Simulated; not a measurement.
# The series with 47 electrons, Ag to No⁵⁵⁺

What does a rising nuclear charge do to the levels of a fixed set of electrons? The series is run ion by ion, each ion in its NIST ground configuration.

Method: scalar-relativistic Kohn-Sham, PBE, spin-polarised, spherical densities, point nucleus; open shells are filled with parallel spins first. Code: a radial shooting solver on a logarithmic mesh, Libxc functionals.

### Step 1. The atom as given

| Item | Value |
| --- | --- |
| electrons | 47 |
| ions | Ag, Te⁵⁺, La¹⁰⁺, Sm¹⁵⁺, Ho²⁰⁺, Hf²⁵⁺, Ir³⁰⁺, Pb³⁵⁺, Fr⁴⁰⁺, U⁴⁵⁺, Bk⁵⁰⁺, No⁵⁵⁺ |
| configuration | NIST ground configuration of each |

### Step 2. Ag, [Kr] 4d10 5s1

Settings of this run:

```text
Z 47
configuration [Kr] 4d10 5s1
relativity scalar-relativistic
functional pbe,pbe
spin polarised
nucleus point
c 137.035999084
```

### Step 3. Te⁵⁺, [Kr] 4d10 5s1

Settings of this run:

```text
Z 52
configuration [Kr] 4d10 5s1 5p0 6s0 4f0
relativity scalar-relativistic
functional pbe,pbe
spin polarised
nucleus point
c 137.035999084
```

### Step 4. La¹⁰⁺, [Kr] 4d10 5s1

Input: that of step 3 with these lines changed.

```diff
@@ -1,2 +1,2 @@
-Z 52
+Z 57
 configuration [Kr] 4d10 5s1 5p0 6s0 4f0
```

### Step 5. Sm¹⁵⁺, [Kr] 4d10 4f1

Settings of this run:

```text
Z 62
configuration [Kr] 4d10 4f1 5s0 5p0 5d0
relativity scalar-relativistic
functional pbe,pbe
spin polarised
nucleus point
c 137.035999084
```

### Step 6. Ho²⁰⁺, [Kr] 4d10 4f1

Input: that of step 5 with these lines changed.

```diff
@@ -1,2 +1,2 @@
-Z 62
+Z 67
 configuration [Kr] 4d10 4f1 5s0 5p0 5d0
```

### Step 7. Hf²⁵⁺, [Kr] 4d10 4f1

Input: that of step 6 with these lines changed.

```diff
@@ -1,2 +1,2 @@
-Z 67
+Z 72
 configuration [Kr] 4d10 4f1 5s0 5p0 5d0
```

### Step 8. Ir³⁰⁺, [Kr] 4d10 4f1

Input: that of step 7 with these lines changed.

```diff
@@ -1,2 +1,2 @@
-Z 72
+Z 77
 configuration [Kr] 4d10 4f1 5s0 5p0 5d0
```

### Step 9. Pb³⁵⁺, [Kr] 4d10 4f1

Input: that of step 8 with these lines changed.

```diff
@@ -1,2 +1,2 @@
-Z 77
+Z 82
 configuration [Kr] 4d10 4f1 5s0 5p0 5d0
```

### Step 10. Fr⁴⁰⁺, [Kr] 4d10 4f1

Input: that of step 9 with these lines changed.

```diff
@@ -1,2 +1,2 @@
-Z 82
+Z 87
 configuration [Kr] 4d10 4f1 5s0 5p0 5d0
```

### Step 11. U⁴⁵⁺, [Kr] 4d10 4f1

Input: that of step 10 with these lines changed.

```diff
@@ -1,2 +1,2 @@
-Z 87
+Z 92
 configuration [Kr] 4d10 4f1 5s0 5p0 5d0
```

### Step 12. Bk⁵⁰⁺, [Kr] 4d10 4f1

Input: that of step 11 with these lines changed.

```diff
@@ -1,2 +1,2 @@
-Z 92
+Z 97
 configuration [Kr] 4d10 4f1 5s0 5p0 5d0
```

### Step 13. No⁵⁵⁺, [Kr] 4d10 4f1

Input: that of step 12 with these lines changed.

```diff
@@ -1,2 +1,2 @@
-Z 97
+Z 102
 configuration [Kr] 4d10 4f1 5s0 5p0 5d0
```

What does the calculation give? Wanted: for each run, ion; E; ε(4p down); ε(4d up); ε(4d down); ε(5s up, empty in some); ε(5s down, empty); <r>(4d down).

**Answer**, as computed:

```csv
ion,E (hartree),ε(4p down) (eV),ε(4d up) (eV),ε(4d down) (eV),"ε(5s up, empty in some) (eV)","ε(5s down, empty) (eV)",<r>(4d down) (bohr)
Ag,-5316.04184,-58.520,-7.503,-7.298,-4.734,-3.958,1.407
Te⁵⁺,-6788.97611,-172.01,-99.010,-98.651,-65.677,-64.340,0.9502
La¹⁰⁺,-8467.8992,-340.49,-243.64,-243.18,-162.50,-160.79,0.7482
Sm¹⁵⁺,-10358.4813,-547.40,-426.21,-424.99,-287.08,-286.26,0.6291
Ho²⁰⁺,-12469.1428,-809.03,-660.16,-658.73,-446.82,-446.01,0.5409
Hf²⁵⁺,-14807.6943,-1118.1,-938.78,-937.16,-638.91,-638.08,0.4751
Ir³⁰⁺,-17384.6567,-1474.9,-1261.8,-1260.0,-864.18,-863.29,0.4239
Pb³⁵⁺,-20212.7409,-1880.1,-1629.2,-1627.2,-1123.8,-1122.9,0.3828
Fr⁴⁰⁺,-23307.4283,-2334.5,-2041.0,-2038.9,-1419.5,-1418.5,0.3490
U⁴⁵⁺,-26687.8380,-2839.2,-2497.6,-2495.3,-1753.3,-1752.2,0.3206
Bk⁵⁰⁺,-30378.0452,-3395.5,-2999.2,-2996.7,-2127.8,-2126.6,0.2965
No⁵⁵⁺,-34409.1611,-4004.7,-3546.1,-3543.4,-2546.6,-2545.3,0.2756
```

What this shows: Between Ag and No⁵⁵⁺, 4d down binds 486 times more strongly and its mean radius falls by a factor 5.11. The order of these tabulated levels, which need not hold every outer shell, does not change along the series.

Run times: 12 timed runs behind this needed 0.22 to 0.27 s of wall time each (median 0.25 s), on one thread (processor not recorded).
